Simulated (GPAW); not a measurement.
Here is a GPAW 26.7.0 calculation.

The input run.py:

```python
from ase import Atoms
from ase.calculators.mixing import SumCalculator
from ase.filters import FrechetCellFilter
from ase.io import write
from ase.optimize import BFGS
from dftd4.ase import DFTD4
from gpaw import GPAW, PW, setup_paths

setup_paths.insert(0, '.')

atoms = Atoms(['In', 'In', 'In', 'As'],
              cell=[[4.671681, 0.0, 0.0],
                    [0.0, 4.671681, 0.0],
                    [0.0, 0.0, 4.671681]],
              scaled_positions=[[0.5, 0.5, 0.0],
                                [0.5, 0.0, 0.5],
                                [0.0, 0.5, 0.5],
                                [0.0, 0.0, 0.0]],
              pbc=True)

calc = GPAW(mode=PW(600),
            xc='PBEsol',
            kpts={'size': (6, 6, 6), 'gamma': True},
            occupations={'name': 'fermi-dirac', 'width': 0.05},
            nbands=36,
            convergence={'density': 1e-05, 'forces': 0.0001},
            maxiter=150,
            txt='gpaw.txt')
atoms.calc = SumCalculator([calc, DFTD4(method='pbesol')])
opt = BFGS(FrechetCellFilter(atoms), trajectory='relax.traj', logfile='-')
done = opt.run(fmax=0.02, steps=60)
calc.write('gs.gpw')
write('result.traj', atoms)
print('Converged:', done)
print('Cell:', atoms.cell.cellpar().round(4))
print('Volume:', round(atoms.get_volume(), 4))
print(atoms.get_scaled_positions().round(5))
```

Potentials or basis: PAW data sets generated in the run's folder for this functional, pw.

Launch:

```console
$ gpaw-setup -f PBEsol As In
$ OMP_NUM_THREADS=1 python run.py
```

Task: Predict the relaxed volume.

Result: 23.31 Å³/atom.

Task: Predict the band gap on the k mesh.

Result: None (metal or under the smearing width).

Step by step:
```csv
step,energy change (eV),largest force (eV/Å),pressure (GPa),volume (Å³)
1,0.0000,0.0000,-4.01,101.96
2,-0.0165,0.0000,-3.77,101.26
3,-0.1124,0.0000,0.66,92.01
4,-0.1154,0.0000,-0.06,93.23
```

Caveat: the real-space grid changes only in steps as the cell moves; pairwise dispersion overbinds metals, which lowers pressure and volume.

The PBEsol+D4 cell relaxation behind this (4 atoms in its input) took 2.8 min on one thread of Arm Neoverse V1. The host was shared with other jobs, which can slow a run.
